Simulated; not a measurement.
AlInSb2:

```
CELL_PARAMETERS angstrom
4.50617 0.00000 0.00000
0.00000 4.50617 0.00000
0.00000 0.00000 6.34882
ATOMIC_POSITIONS crystal
Sb 0.50000 0.00000 0.76663
Sb 0.00000 0.50000 0.23337
In 0.50000 0.50000 0.50000
Al 0.00000 0.00000 0.00000
```

The cell comes from a database or a generator and needn't be the stable form of this composition.

Base run:

- Program: an electronic-structure code
- Functional: PBEsol
- Potentials or basis: all-electron LAPW, scalar-relativistic
- Cutoff: 252 eV
- Density cutoff: 1009 eV
- Basis error allowed: 0.001 eV/atom
- k mesh: 6 × 6 × 4
- Occupations: fermi-dirac, width 0.05 eV
- Spin: no spin polarisation

Its results: band gap on the k mesh 0.39 eV, direct; pressure -0.7 GPa; largest force 0.010 eV/Å.

Q: The run is repeated on the same cell with these changes: functional from PBEsol to LDA; basis error allowed from 0.001 eV/atom to 0.002 eV/atom. What comes out?

A: Band gap on the k mesh 0.26 eV, direct; pressure -2.0 GPa; largest force 0.055 eV/Å.

Caveats: spin-orbit coupling is left out, which moves the levels of the heavy elements.

Not every run made on this cell is shown here.

Wall times with 4 atoms in the input: LDA band structure, 36 s on 2 threads of Arm Neoverse V2; PBEsol single point, 51 s on 2 threads of Arm Neoverse V1. Each time covers all that its run computed. The hosts were shared, and the program was a development build.
